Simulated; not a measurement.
# In2Se3: P on a Se site

Aim: put P on a Se site into a supercell of In2Se3 (P-1 host), relax it, and see where its spin, its levels and any extra charge sit.

Computed with an electronic-structure code (DFT PBE, scalar-relativistic, plane waves, PAW, unless a step's input says otherwise).

### 1 The structure to begin with

Symmetry: P-1, No. 2, triclinic system. The conventional cell has a = 3.975 Å, b = 3.976 Å, c = 9.864 Å, α = 89.81°, β = 89.90°, γ = 60.03°. In (site symmetry 1) has 6 Se at 2.65 to 2.96 Å in its first shell of neighbours. Se (site symmetry -1) has 6 In at 2.96 Å in its first shell of neighbours. Se (site symmetry 1) has 3 In at 2.65 Å in its first shell of neighbours.

Cell or atoms stand a little off a more symmetric structure (P-3m1 at a tolerance of 0.3 Å), so results at this geometry aren't those of that ideal crystal.

Coordinates:

```cif
data_structure
_symmetry_space_group_name_H-M 'P 1'
_symmetry_Int_Tables_number 1
_cell_length_a 7.9545
_cell_length_b 10.6474
_cell_length_c 13.7697
_cell_angle_alpha 70.974
_cell_angle_beta 89.996
_cell_angle_gamma 79.145
_cell_volume 1080.43
loop_
_atom_site_label
_atom_site_type_symbol
_atom_site_fract_x
_atom_site_fract_y
_atom_site_fract_z
_atom_site_occupancy
In1 In 0.79766 0.81037 0.46424 1
In2 In 0.54766 0.81037 0.21424 1
In3 In 0.29766 0.81037 0.46424 1
In4 In 0.04766 0.81037 0.21424 1
In5 In 0.79766 0.81037 0.96424 1
In6 In 0.54766 0.81037 0.71424 1
In7 In 0.29766 0.81037 0.96424 1
In8 In 0.04766 0.81037 0.71424 1
In9 In 0.95234 0.18963 0.28576 1
In10 In 0.70234 0.18963 0.03576 1
In11 In 0.45234 0.18963 0.28576 1
In12 In 0.20234 0.18963 0.03576 1
In13 In 0.95234 0.18963 0.78576 1
In14 In 0.70234 0.18963 0.53576 1
In15 In 0.45234 0.18963 0.78576 1
In16 In 0.20234 0.18963 0.53576 1
Se1 Se 0.00000 0.00000 0.00000 1
Se2 Se 0.50000 0.00000 0.00000 1
Se3 Se 0.00000 0.00000 0.50000 1
Se4 Se 0.75000 0.00000 0.25000 1
Se5 Se 0.50000 0.00000 0.50000 1
Se6 Se 0.25000 0.00000 0.25000 1
Se7 Se 0.75000 0.00000 0.75000 1
Se8 Se 0.25000 0.00000 0.75000 1
Se9 Se 0.91852 0.32365 0.08524 1
Se10 Se 0.41852 0.32365 0.08524 1
Se11 Se 0.91852 0.32365 0.58524 1
Se12 Se 0.66852 0.32365 0.33524 1
Se13 Se 0.41852 0.32365 0.58524 1
Se14 Se 0.16852 0.32365 0.33524 1
Se15 Se 0.66852 0.32365 0.83524 1
Se16 Se 0.16852 0.32365 0.83524 1
Se17 Se 0.83148 0.67635 0.16476 1
Se18 Se 0.33148 0.67635 0.16476 1
Se19 Se 0.83148 0.67635 0.66476 1
Se20 Se 0.58148 0.67635 0.41476 1
Se21 Se 0.33148 0.67635 0.66476 1
Se22 Se 0.08148 0.67635 0.41476 1
Se23 Se 0.58148 0.67635 0.91476 1
Se24 Se 0.08148 0.67635 0.91476 1
```

The runs take a perfect supercell of 40 atoms; the defect goes to fractional position (0.000, 0.000, 0.000).

### 2 The perfect supercell

The input, input.yaml:

```yaml
crystal:
  lattice:
    - [-3.97862, 6.888062, -1.0e-06]
    - [2.002539, 3.472365, 9.864078]
    - [11.923015, 6.888063, 0.0]
  atoms:
    - { symbol: In, position: [0.797662, 0.81037, 0.464238] }
    - { symbol: In, position: [0.547662, 0.81037, 0.214238] }
    - { symbol: In, position: [0.297662, 0.81037, 0.464238] }
    - { symbol: In, position: [0.047662, 0.81037, 0.214238] }
    - { symbol: In, position: [0.797662, 0.81037, 0.964238] }
    - { symbol: In, position: [0.547662, 0.81037, 0.714238] }
    - { symbol: In, position: [0.297662, 0.81037, 0.964238] }
    - { symbol: In, position: [0.047662, 0.81037, 0.714238] }
    - { symbol: In, position: [0.952338, 0.18963, 0.285762] }
    - { symbol: In, position: [0.702338, 0.18963, 0.035762] }
    - { symbol: In, position: [0.452338, 0.18963, 0.285762] }
    - { symbol: In, position: [0.202338, 0.18963, 0.035762] }
    - { symbol: In, position: [0.952338, 0.18963, 0.785762] }
    - { symbol: In, position: [0.702338, 0.18963, 0.535762] }
    - { symbol: In, position: [0.452338, 0.18963, 0.785762] }
    - { symbol: In, position: [0.202338, 0.18963, 0.535762] }
    - { symbol: Se, position: [0.0, 0.0, 0.0] }
    - { symbol: Se, position: [0.5, 0.0, 0.0] }
    - { symbol: Se, position: [0.0, 0.0, 0.5] }
    - { symbol: Se, position: [0.75, 0.0, 0.25] }
    - { symbol: Se, position: [0.5, 0.0, 0.5] }
    - { symbol: Se, position: [0.25, 0.0, 0.25] }
    - { symbol: Se, position: [0.75, 0.0, 0.75] }
    - { symbol: Se, position: [0.25, 0.0, 0.75] }
    - { symbol: Se, position: [0.918523, 0.323654, 0.085242] }
    - { symbol: Se, position: [0.418523, 0.323654, 0.085242] }
    - { symbol: Se, position: [0.918523, 0.323654, 0.585242] }
    - { symbol: Se, position: [0.668523, 0.323654, 0.335242] }
    - { symbol: Se, position: [0.418523, 0.323654, 0.585242] }
    - { symbol: Se, position: [0.168523, 0.323654, 0.335242] }
    - { symbol: Se, position: [0.668523, 0.323654, 0.835242] }
    - { symbol: Se, position: [0.168523, 0.323654, 0.835242] }
    - { symbol: Se, position: [0.831477, 0.676346, 0.164758] }
    - { symbol: Se, position: [0.331477, 0.676346, 0.164758] }
    - { symbol: Se, position: [0.831477, 0.676346, 0.664758] }
    - { symbol: Se, position: [0.581477, 0.676346, 0.414758] }
    - { symbol: Se, position: [0.331477, 0.676346, 0.664758] }
    - { symbol: Se, position: [0.081477, 0.676346, 0.414758] }
    - { symbol: Se, position: [0.581477, 0.676346, 0.914758] }
    - { symbol: Se, position: [0.081477, 0.676346, 0.914758] }
basis:
  ecutwfc: 420
  fft_grid_basis: typed
kpoints:
  mp_grid: { grid: [2, 1, 1] }
hamiltonian:
  xc: pbe
  pseudopotentials: { kind: paw }
scf:
  occupations: { method: gaussian, width: 0.05 }
output:
  forces: true
  stress: false
  eigenvalues: true
  bader: false
  write_density: true
  volumetric_format: npy
```

Command:

```
$ dft run input.yaml --threads 8 --pin off --max-ram 16384MiB --backend cpu --events-out ev --progress --plain --runs-dir out
```

What it wrote (excerpt; [...] marks lines left out):

```text
Warning: RAYON_NUM_THREADS=8 ignored (pool sized by the plan → 8); use --threads N
[...]
Pseudopotentials: kind: paw
Pseudopotential: In, paw, valence charge 13, recommended cutoff 420 eV (normal), In.paw
Pseudopotential: Se, paw, valence charge 16, recommended cutoff 420 eV (normal), Se.paw
Functional definition: PBE
[...]
Crystal: 40 atoms, lattice volume = 1080.427 Å³
Basis set: ecut = 420 eV, 21121 PW (Γ), exchange–correlation on 108×144×192 points (8 copies of the dense FFT grid, shifted against one another)
Bands: 356, of which v1, the nominal top of the filled ones, is band 296 counted from 1 (295 counted from 0)
Symmetry: 16 space group operations
[...]
SCF converged after 9 iterations
Free energy (F): -220841.773763 eV
[...]
E sigma→0 (E₀):  -220841.773723 eV
Entropy (-TS):   -0.000080 eV (-0.002 meV/atom)
Fermi energy:    7.216943 eV
[...]
--- Forces (eV/Å), atoms counted from 1 ---
  atom   1  In     0.01142634    -0.00825726     0.17995843
  atom   2  In     0.01142634    -0.00825726     0.17995843
  atom   3  In     0.01142634    -0.00825726     0.17995843
  atom   4  In     0.01142634    -0.00825726     0.17995843
  atom   5  In     0.01142634    -0.00825726     0.17995843
  atom   6  In     0.01142634    -0.00825726     0.17995843
  atom   7  In     0.01142634    -0.00825726     0.17995843
  atom   8  In     0.01142634    -0.00825726     0.17995843
[...]
--- Band table (eV) ---
[...]
```

It took 9.5 s on 8 threads of Arm Neoverse V2, shared host; peak memory 3.5 GiB.

(Continued in part 2 of 4.)
